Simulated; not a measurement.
**AlGaN2: Sb on a Ga site**

What does Sb on a Ga site do to the electrons of AlGaN2? The defect is relaxed in a supercell and its densities are compared with the perfect crystal's.

Computed with an electronic-structure code (DFT PBE, scalar-relativistic, plane waves, PAW, unless a step's input says otherwise).

## 1. Starting point

The structure is trigonal, space group P3m1 (No. 156). The conventional cell has a = 3.145 Å, b = 3.145 Å, c = 5.097 Å, α = 90.00°, β = 90.00°, γ = 120.00°. Al (site symmetry 3m) is surrounded by 4 N at 1.89 to 1.90 Å. Around Ga (site symmetry 3m) lie 4 N at 1.93 to 1.96 Å. N (site symmetry 3m) has 3 Al at 1.90 Å and 1 Ga at 1.96 Å as nearest neighbours. N (site symmetry 3m) is surrounded by 1 Al at 1.89 Å and 3 Ga at 1.93 Å.

Coordinates:

```xyz
48
Lattice="-4.7179 2.7239 5.0969 4.7179 -2.7239 5.0969 4.7179 8.1717 -5.0969" Properties=species:S:1:pos:R:3 pbc="T T T"
Al    0.0000    0.0000    5.0931
Al    0.0000    0.0000   10.1900
Al   -1.5726    2.7239    5.0931
Al    3.1453    0.0000    5.0931
Al    1.5726    2.7239   -0.0037
Al    1.5726    2.7239    5.0931
Al    4.7179    2.7239    5.0931
Al    0.0000    5.4478    5.0931
Al    3.1453    5.4478    5.0931
Al    3.1453    5.4478   -0.0038
Al    6.2906    5.4478   -0.0037
Al    1.5726    8.1717   -0.0037
Ga    1.5726    0.9080    2.5340
Ga    1.5726    0.9080    7.6309
Ga    0.0000    3.6319    2.5340
Ga    4.7179    0.9080    2.5340
Ga   -1.5726    6.3558    2.5340
Ga    3.1453    3.6319    2.5340
Ga    6.2906    3.6319    2.5340
Ga    1.5726    6.3558    2.5340
Ga    4.7179    6.3558    2.5340
Ga    4.7179    6.3558   -2.5628
Ga   -1.5726    0.9080    7.6309
Ga   -1.5726    0.9080    2.5340
N     1.5726    0.9080    0.5698
N     1.5726    0.9080    5.6667
N     0.0000    3.6319    0.5699
N     0.0000    3.6319    5.6667
N     3.1453    3.6319    5.6667
N     3.1453    3.6319    0.5698
N     6.2906    3.6319    0.5698
N     1.5726    6.3558    0.5698
N     4.7179    6.3558    0.5699
N     0.0000    9.0796    0.5699
N    -1.5726    0.9080    5.6667
N     3.1453   -1.8159    5.6667
N     0.0000    0.0000    3.2017
N     0.0000    0.0000    8.2985
N    -1.5726    2.7239    3.2016
N     3.1453    0.0000    3.2016
N     1.5726    2.7239    8.2986
N     1.5726    2.7239    3.2017
N     4.7179    2.7239    3.2017
N     0.0000    5.4478    3.2017
N     3.1453    5.4478    3.2017
N     3.1453    5.4478   -1.8952
N     1.5726    8.1717    3.2017
N     6.2906    5.4478    3.2017
```

The runs take a perfect supercell of 48 atoms; the defect goes to fractional position (0.249, 0.415, 0.167).

## 2. The perfect supercell

input.yaml

```yaml
crystal:
  lattice:
    - [-4.717924, 2.723895, 5.096894]
    - [4.717924, -2.723895, 5.096894]
    - [4.717924, 8.171684, -5.096893]
  atoms:
    - { symbol: Al, position: [0.499632, 0.499632, 0.0] }
    - { symbol: Al, position: [0.999632, 0.999632, 0.0] }
    - { symbol: Al, position: [0.832965, 0.332965, 0.166667] }
    - { symbol: Al, position: [0.332965, 0.832965, 0.166667] }
    - { symbol: Al, position: [0.166299, 0.166299, 0.333333] }
    - { symbol: Al, position: [0.666299, 0.666299, 0.333333] }
    - { symbol: Al, position: [0.499632, 0.999632, 0.5] }
    - { symbol: Al, position: [0.999632, 0.499632, 0.5] }
    - { symbol: Al, position: [0.832965, 0.832965, 0.666667] }
    - { symbol: Al, position: [0.332965, 0.332965, 0.666667] }
    - { symbol: Al, position: [0.166299, 0.666299, 0.833333] }
    - { symbol: Al, position: [0.666299, 0.166299, 0.833333] }
    - { symbol: Ga, position: [0.248587, 0.415253, 0.166667] }
    - { symbol: Ga, position: [0.748587, 0.915253, 0.166667] }
    - { symbol: Ga, position: [0.581921, 0.248587, 0.333333] }
    - { symbol: Ga, position: [0.081921, 0.748587, 0.333333] }
    - { symbol: Ga, position: [0.915254, 0.08192, 0.5] }
    - { symbol: Ga, position: [0.415254, 0.58192, 0.5] }
    - { symbol: Ga, position: [0.248587, 0.915253, 0.666667] }
    - { symbol: Ga, position: [0.748587, 0.415253, 0.666667] }
    - { symbol: Ga, position: [0.581921, 0.748587, 0.833333] }
    - { symbol: Ga, position: [0.081921, 0.248587, 0.833333] }
    - { symbol: Ga, position: [0.915254, 0.58192, 0.0] }
    - { symbol: Ga, position: [0.415254, 0.08192, 0.0] }
    - { symbol: "N", position: [0.055901, 0.222568, 0.166667] }
    - { symbol: "N", position: [0.555901, 0.722568, 0.166667] }
    - { symbol: "N", position: [0.389235, 0.055902, 0.333333] }
    - { symbol: "N", position: [0.889235, 0.555902, 0.333333] }
    - { symbol: "N", position: [0.722568, 0.889235, 0.5] }
    - { symbol: "N", position: [0.222568, 0.389235, 0.5] }
    - { symbol: "N", position: [0.055901, 0.722568, 0.666667] }
    - { symbol: "N", position: [0.555901, 0.222568, 0.666667] }
    - { symbol: "N", position: [0.389235, 0.555902, 0.833333] }
    - { symbol: "N", position: [0.889235, 0.055902, 0.833333] }
    - { symbol: "N", position: [0.722568, 0.389235, 0.0] }
    - { symbol: "N", position: [0.222568, 0.889235, 0.0] }
    - { symbol: "N", position: [0.314079, 0.314079, 0.0] }
    - { symbol: "N", position: [0.814079, 0.814079, 0.0] }
    - { symbol: "N", position: [0.647412, 0.147412, 0.166667] }
    - { symbol: "N", position: [0.147412, 0.647412, 0.166667] }
    - { symbol: "N", position: [0.980746, 0.980746, 0.333333] }
    - { symbol: "N", position: [0.480746, 0.480746, 0.333333] }
    - { symbol: "N", position: [0.314079, 0.814079, 0.5] }
    - { symbol: "N", position: [0.814079, 0.314079, 0.5] }
    - { symbol: "N", position: [0.647412, 0.647412, 0.666667] }
    - { symbol: "N", position: [0.147412, 0.147412, 0.666667] }
    - { symbol: "N", position: [0.980746, 0.480746, 0.833333] }
    - { symbol: "N", position: [0.480746, 0.980746, 0.833333] }
basis:
  ecutwfc: 420
  fft_grid_basis: typed
kpoints:
  mp_grid: { grid: [2, 2, 2] }
hamiltonian:
  xc: pbe
  pseudopotentials: { kind: paw }
scf:
  occupations: { method: gaussian, width: 0.05 }
output:
  forces: true
  stress: false
  eigenvalues: true
  bader: false
  write_density: true
  volumetric_format: npy
```

Started as:

```bash
$ dft run input.yaml --threads 4 --pin off --max-ram 10240MiB --backend cpu --events-out ev --progress --plain --runs-dir out
```

What it wrote (excerpt; [...] marks lines left out):

```text
Warning: the atoms were moved onto the symmetric positions of the space group found under crystal.symmetry.tolerance 1.0e-5 (fractional; no operation is sought that the atoms, as they stand in a round, miss by more than twice it, and no atom is moved by as much as it), and the run uses [...]
Warning: RAYON_NUM_THREADS=4 ignored (pool sized by the plan → 4); use --threads N
[...]
Pseudopotentials: kind: paw
Pseudopotential: Al, paw, valence charge 3, recommended cutoff 420 eV (normal), Al.paw
Pseudopotential: Ga, paw, valence charge 13, recommended cutoff 420 eV (normal), Ga.paw
Pseudopotential: N, paw, valence charge 5, recommended cutoff 420 eV (normal), N.paw
Functional definition: PBE
[...]
Crystal: 48 atoms, lattice volume = 524.007 Å³
[...]
SCF iter   1: F=—  HF=-61105.407139 eV  |F-HF|=—  |Δ(HF+E_count)|=         —  Δρ=1.80e-3  dr2=3.90e-2  ethr=1.77e-3  ⟨swp⟩=5.7  Hψ=4824  notcnv=0  defer=91
[...]
SCF iter   8: F=-61105.398640 eV  HF=-61105.398640 eV  |F-HF|=4.15e-9  |Δ(HF+E_count)|=   1.41e-7  Δρ=1.82e-6  dr2=1.34e-8  ethr=3.21e-11  ⟨swp⟩=9.8  Hψ=4101  notcnv=0
[...]
SCF converged after 8 iterations
Free energy (F): -61105.398640 eV
[...]
E sigma→0 (E₀):  -61105.398640 eV
Fermi energy:    9.989671 eV
[...]
--- Forces (eV/Å), atoms counted from 1 ---
  atom   1  Al    -0.00048409     0.00027949     0.02631024
  atom   2  Al    -0.00048409     0.00027949     0.02631024
  atom   3  Al    -0.00048409     0.00027949     0.02631024
  atom   4  Al    -0.00048409     0.00027949     0.02631024
  atom   5  Al    -0.00048409     0.00027949     0.02631024
  atom   6  Al    -0.00048409     0.00027949     0.02631024
  atom   7  Al    -0.00048409     0.00027949     0.02631024
  atom   8  Al    -0.00048409     0.00027949     0.02631024
[...]
--- Band table (eV; the first three rows and the last of 6) ---
[...]
```

Run time: 21 s. Hardware: 4 threads of Arm Neoverse N1, shared host; peak memory 2.5 GiB.

## 3. Relaxing the defect cell


input.yaml

```yaml
crystal:
  lattice:
    - [-4.717924, 2.723895, 5.096894]
    - [4.717924, -2.723895, 5.096894]
    - [4.717924, 8.171684, -5.096893]
  atoms:
    - { symbol: Al, position: [0.5020559402, 0.4991023286, 0.0013651482] }
    - { symbol: Al, position: [0.9955109423, 0.9979145862, -0.0018594467] }
    - { symbol: Al, position: [0.8362825682, 0.3316528872, 0.1625895597] }
    - { symbol: Al, position: [0.3331732892, 0.8327893094, 0.1687554965] }
    - { symbol: Al, position: [0.1700205366, 0.1722679504, 0.3308871374] }
    - { symbol: Al, position: [0.6590281454, 0.6617728783, 0.3339606309] }
    - { symbol: Al, position: [0.499632, 0.999632, 0.5] }
    - { symbol: Al, position: [0.999632, 0.499632, 0.5] }
    - { symbol: Al, position: [0.832965, 0.832965, 0.666667] }
    - { symbol: Al, position: [0.332965, 0.332965, 0.666667] }
    - { symbol: Al, position: [0.166299, 0.666299, 0.833333] }
    - { symbol: Al, position: [0.666299, 0.166299, 0.833333] }
    - { symbol: Sb, position: [0.2458250171, 0.4148694988, 0.1632754478], spin: 0.5 }
    - { symbol: Ga, position: [0.748587, 0.915253, 0.166667] }
    - { symbol: Ga, position: [0.5806677028, 0.2483857564, 0.3346206403] }
    - { symbol: Ga, position: [0.0832068429, 0.7460255386, 0.3260766908] }
    - { symbol: Ga, position: [0.915254, 0.08192, 0.5] }
    - { symbol: Ga, position: [0.4200127945, 0.5853396766, 0.5033140875] }
    - { symbol: Ga, position: [0.248587, 0.915253, 0.666667] }
    - { symbol: Ga, position: [0.748587, 0.415253, 0.666667] }
    - { symbol: Ga, position: [0.581921, 0.748587, 0.833333] }
    - { symbol: Ga, position: [0.0905377059, 0.2480488897, 0.8367171312] }
    - { symbol: Ga, position: [0.9166246252, 0.57474906, -0.0019132769] }
    - { symbol: Ga, position: [0.417694784, 0.0709136615, 0.0002885471] }
    - { symbol: "N", position: [0.0562529785, 0.22492158, 0.1665918396], spin: 0.5 }
    - { symbol: "N", position: [0.556733348, 0.7185794749, 0.1615429765] }
    - { symbol: "N", position: [0.389235, 0.055902, 0.333333] }
    - { symbol: "N", position: [0.889235, 0.555902, 0.333333] }
    - { symbol: "N", position: [0.722568, 0.889235, 0.5] }
    - { symbol: "N", position: [0.222568, 0.389235, 0.5] }
    - { symbol: "N", position: [0.055901, 0.722568, 0.666667] }
    - { symbol: "N", position: [0.555901, 0.222568, 0.666667] }
    - { symbol: "N", position: [0.389235, 0.555902, 0.833333] }
    - { symbol: "N", position: [0.889235, 0.055902, 0.833333] }
    - { symbol: "N", position: [0.722568, 0.389235, 0.0] }
    - { symbol: "N", position: [0.222568, 0.889235, 0.0] }
    - { symbol: "N", position: [0.3170694682, 0.3175496261, 0.0017476913], spin: 0.5 }
    - { symbol: "N", position: [0.814079, 0.814079, 0.0] }
    - { symbol: "N", position: [0.647412, 0.147412, 0.166667] }
    - { symbol: "N", position: [0.1444928382, 0.6446131423, 0.1651461128], spin: 0.5 }
    - { symbol: "N", position: [0.980746, 0.980746, 0.333333] }
    - { symbol: "N", position: [0.4837849154, 0.4831766546, 0.3356979951], spin: 0.5 }
    - { symbol: "N", position: [0.314079, 0.814079, 0.5] }
    - { symbol: "N", position: [0.814079, 0.314079, 0.5] }
    - { symbol: "N", position: [0.647412, 0.647412, 0.666667] }
    - { symbol: "N", position: [0.147412, 0.147412, 0.666667] }
    - { symbol: "N", position: [0.980746, 0.480746, 0.833333] }
    - { symbol: "N", position: [0.480746, 0.980746, 0.833333] }
magnetization:
  spin_polarized: true
basis:
  ecutwfc: 420
  fft_grid_basis: typed
kpoints:
  mp_grid: { grid: [2, 2, 2] }
hamiltonian:
  xc: pbe
  pseudopotentials: { kind: paw }
scf:
  occupations: { method: gaussian, width: 0.05 }
output:
  forces: true
  stress: false
  eigenvalues: false
  bader: false
  write_density: false
  volumetric_format: npy
  populations: true
relax:
  adjacent_minimum: "off"
  max_steps: 30
  f_tol: 0.05
```

Started as:

```bash
$ dft run input.yaml --threads 4 --pin off --max-ram 10240MiB --backend cpu --events-out ev --progress --plain --runs-dir out
```

What it wrote:

```text
settings of this run that can trade accuracy for cost: output.eigenvalues: false. Do not mix this run's numbers with those of runs without the same settings; the input reference describes each key
Warning: RAYON_NUM_THREADS=4 ignored (pool sized by the plan → 4); use --threads N
Engine: dft, aarch64-unknown-linux-gnu
Pseudopotentials: kind: paw
Pseudopotential: Al, paw, valence charge 3, recommended cutoff 420 eV (normal), Al.paw
Pseudopotential: Sb, paw, valence charge 15, recommended cutoff 420 eV (normal), Sb.paw
Pseudopotential: Ga, paw, valence charge 13, recommended cutoff 420 eV (normal), Ga.paw
Pseudopotential: N, paw, valence charge 5, recommended cutoff 420 eV (normal), N.paw
Functional definition: PBE
  parameter kappa = 0.804
  parameter beta = 0.06672455060314922
  exchange = pbe_x(kappa = kappa, mu = beta*pi^2/3)
  correlation = pbe_c(beta = beta)
Crystal: 48 atoms, lattice volume = 524.007 Å³
Basis set: ecut = 420 eV, 10241 PW (Γ), exchange–correlation on 100×100×144 points (8 copies of the dense FFT grid, shifted against one another)
Bands: 207, of which v1, the nominal top of the filled ones, is band 157 counted from 1 (156 counted from 0)
Symmetry: 1 space group operations
Space group: P1 (ITA 1), of the structure as read, at distance tolerance 8.1e-5 Å
Magnetic group: BNS 1.1 (UNI 1), of the structure as read, at distance tolerance 8.1e-5 Å
k-points: 8
Non-local potential: Al, projectors of the file, l = 0: 2, l = 1: 2, l = 2: 1
Non-local potential: Sb, projectors of the file, l = 0: 2, l = 1: 2, l = 2: 2, l = 3: 2
Non-local potential: Ga, projectors of the file, l = 0: 2, l = 1: 2, l = 2: 3, l = 3: 1
Non-local potential: N, projectors of the file, l = 0: 2, l = 1: 2, l = 2: 1
PAW form: soft (Blöchl's): semilocal exchange-correlation on the pseudo side does not see the compensation charge
PAW one-centre angular grid: Al, 110 points (default); XC on 64 Gauss nodes
PAW one-centre angular grid: Sb, 590 points (default); XC on 64 Gauss nodes
PAW one-centre angular grid: Ga, 590 points (default); XC on 64 Gauss nodes
PAW one-centre angular grid: N, 110 points (default); XC on 64 Gauss nodes
Initial density: superposition of atomic densities (chi_scale 0.1, normalization cell, long waves kept (reshape's long-wave potential 0.33 eV rms))
Starting moments: Σ|m| = 2.5 μB on 5 of 48 sites
Initial wavefunctions: pseudopotential atomic-orbital guess
Functional: x = pbe(κ = 0.804, μ = 0.2195149727645171), c = pbe(β = 0.06672455060314922)
SCF iter   1: F=—  HF=-63827.004549 eV  |F-HF|=—  |Δ(HF+E_count)|=         —  Δρ=6.58e-2 (↑6.27e-2 ↓6.58e-2)  dr2=1.00e2  dr2_m=5.70e-1  M=0.487 μB ∫|m|=0.657 μB  β_m=0.30  ethr=3.10e-3  ⟨swp⟩=5.9  Hψ=12920  notcnv=0  defer=44
preconditioner: auto → Kerker (q_TF=auto, 2.505 Å⁻¹)  [metal: Δε(μ)=0.028 eV  Ē_g=16.982 eV  σ=0.050 eV  W_gap=0.29  n_scr=134 (ndim 8)  ℏωp=28.7 eV  f_vac=0.000  D(μ)=13.54/eV (n_scr^D=94)]
spin=Collinear: Kerker preconditioning applied to the charge; magnetization (m = ρ↑ − ρ↓) channel mixes plain (no charge-response kernel on spin).
SCF iter   2: F=—  HF=-63809.397339 eV  |F-HF|=—  |Δ(HF+E_count)|=    1.76e1  Δρ=3.98e-2 (↑3.75e-2 ↓3.98e-2)  dr2=3.96e1  dr2_m=3.10e-1  M=0.210 μB ∫|m|=0.414 μB  β_m=0.30  ethr=3.10e-3  ⟨swp⟩=2.4  Hψ=5798  notcnv=0  defer=678
SCF iter   3: F=—  HF=-63799.990920 eV  |F-HF|=—  |Δ(HF+E_count)|=    9.41e0  Δρ=1.84e-2 (↑1.84e-2 ↓1.75e-2)  dr2=5.93e0  dr2_m=1.64e-1  M=0.128 μB ∫|m|=0.354 μB  β_m=0.30  ethr=3.10e-3  ⟨swp⟩=4.7  Hψ=7052  notcnv=0  defer=679
SCF iter   4: F=—  HF=-63798.951460 eV  |F-HF|=—  |Δ(HF+E_count)|=    1.04e0  Δρ=6.53e-3 (↑6.53e-3 ↓4.68e-3)  dr2=9.81e-1  dr2_m=8.14e-2  M=0.191 μB ∫|m|=0.336 μB  β_m=0.30  ethr=1.89e-3  ⟨swp⟩=2.9  Hψ=3959  notcnv=0  defer=678
SCF iter   5: F=—  HF=-63798.947371 eV  |F-HF|=—  |Δ(HF+E_count)|=   4.09e-3  Δρ=5.29e-3 (↑5.29e-3 ↓4.51e-3)  dr2=5.27e-1  dr2_m=4.41e-2  M=0.204 μB ∫|m|=0.305 μB  β_m=0.30  ethr=3.13e-4  ⟨swp⟩=2.8  Hψ=2970  notcnv=0  defer=683
[... 117 lines left out ...]
    - { symbol: Ga, position: [0.24915783696841592, 0.9146733614297786, 0.6654589748727002] }
    - { symbol: Ga, position: [0.7501303493555814, 0.4156614001811544, 0.6674141618142067] }
    - { symbol: Ga, position: [0.5768872031986908, 0.7454001373330482, 0.8280405817859501] }
    - { symbol: Ga, position: [0.08302609786554299, 0.24713080917813407, 0.8309281706180327] }
    - { symbol: Ga, position: [0.9163369965135837, 0.5779681455231747, -0.0018207418668678838] }
    - { symbol: Ga, position: [0.4109554426971419, 0.07968374237021242, -0.00600666725582176] }
    - { symbol: N, position: [-0.0011536292163030265, 0.16334338119653719, 0.16636518728093025] }
    - { symbol: N, position: [0.5617184133254809, 0.7294123259227014, 0.16643208536043685] }
    - { symbol: N, position: [0.38981027952193387, 0.06187518229789507, 0.33724011137489346] }
    - { symbol: N, position: [0.8933449212420602, 0.551866567383318, 0.3311065492099482] }
    - { symbol: N, position: [0.7237533568017598, 0.893509863003336, 0.5031992751871872] }
    - { symbol: N, position: [0.22402808059020077, 0.3876185240058053, 0.49848588082538026] }
    - { symbol: N, position: [0.056153203885344616, 0.7221803572768467, 0.6648171306914074] }
    - { symbol: N, position: [0.5577677915548901, 0.22380325172290488, 0.6680514546322567] }
    - { symbol: N, position: [0.38693293417999247, 0.5566789652826378, 0.8296634495455468] }
    - { symbol: N, position: [0.8919249149557035, 0.055505422902627076, 0.8343403606169246] }
    - { symbol: N, position: [0.7285773360017902, 0.3871352577767221, 0.001749384192304998] }
    - { symbol: N, position: [0.2189966544101366, 0.8910343891726618, -0.004386240730434948] }
    - { symbol: N, position: [0.3280354767006249, 0.3196556695448608, -0.010842067018785734] }
    - { symbol: N, position: [0.8020990056037332, 0.7956420272205286, -0.009076076897569254] }
    - { symbol: N, position: [0.6276415803351989, 0.1456035326780132, 0.16643389364216668] }
    - { symbol: N, position: [0.15245863975823246, 0.673428299087594, 0.16641851199941793] }
    - { symbol: N, position: [0.9776223741836005, 0.9712526842517479, 0.3419157042319618] }
    - { symbol: N, position: [0.5055206956540158, 0.49703696758130644, 0.3438030119625927] }
    - { symbol: N, position: [0.31704511503316335, 0.8129613814166419, 0.5003179053049103] }
    - { symbol: N, position: [0.8176757532341583, 0.31542117233564493, 0.5016971364196428] }
    - { symbol: N, position: [0.64992812791847, 0.646761289829035, 0.6660940581798962] }
    - { symbol: N, position: [0.1502971381710867, 0.14711156380358992, 0.6668138101884575] }
    - { symbol: N, position: [0.9831419486252505, 0.4790463156799142, 0.8325635178463748] }
    - { symbol: N, position: [0.48239764316213574, 0.9801301908791444, 0.8311847009549068] }
--- Löwdin populations: 48 sites ---
  site symbol       q [e]    m [muB]
     0     Al      1.9026     0.0000
     1     Al      1.9128     0.0000
     2     Al      1.9116     0.0000
     3     Al      1.9043    -0.0000
     4     Al      1.9131     0.0000
     5     Al      1.9026    -0.0000
     6     Al      1.8824     0.0000
     7     Al      1.8850    -0.0000
     8     Al      1.8834     0.0000
     9     Al      1.8834     0.0000
    10     Al      1.8824     0.0000
    11     Al      1.8849     0.0000
    12     Sb     13.6565    -0.0000
    13     Ga     12.2299     0.0000
    14     Ga     12.2690    -0.0000
    15     Ga     12.2733    -0.0000
    16     Ga     12.2492     0.0000
    17     Ga     12.2670    -0.0000
    18     Ga     12.2409    -0.0000
    19     Ga     12.2409    -0.0000
    20     Ga     12.2492     0.0000
    21     Ga     12.2669     0.0000
    22     Ga     12.2732    -0.0000
    23     Ga     12.2689     0.0000
    24      N      6.0378    -0.0000
    25      N      5.9731    -0.0000
    26      N      5.9543     0.0000
    27      N      5.9541    -0.0000
    28      N      5.9620    -0.0000
    29      N      5.9473    -0.0000
    30      N      5.9535     0.0000
    31      N      5.9535    -0.0000
    32      N      5.9620    -0.0000
    33      N      5.9473     0.0000
    34      N      5.9541    -0.0000
    35      N      5.9544     0.0000
    36      N      5.8485    -0.0000
    37      N      5.8293    -0.0000
    38      N      5.8308    -0.0000
    39      N      5.8461     0.0000
    40      N      5.8292    -0.0000
    41      N      5.8486     0.0000
    42      N      5.8202    -0.0000
    43      N      5.8181     0.0000
    44      N      5.8195     0.0000
    45      N      5.8196     0.0000
    46      N      5.8202    -0.0000
    47      N      5.8181     0.0000
  spilling = 0.004029 (of n_electrons = 314.000000)
settings of this run that can trade accuracy for cost: output.eigenvalues: false. Do not mix this run's numbers with those of runs without the same settings; the input reference describes each key
```

Run time: 7.8 min. Hardware: 4 threads of Arm Neoverse N1, shared host; peak memory 3.1 GiB.

| step | energy from step 1 (eV) | largest force component (eV/Å) |
| --- | --- | --- |
| 1 | 0.000 | 4.023 |
| 2 | -2.150 | 2.442 |
| 3 | -2.836 | 0.558 |
| 4 | -2.883 | 0.451 |
| 5 | -2.916 | 0.154 |
| 6 | -2.930 | 0.186 |
| 7 | -2.936 | 0.061 |
| 8 | -2.937 | 0.015 |

(Part 1 of 3 ends here.)
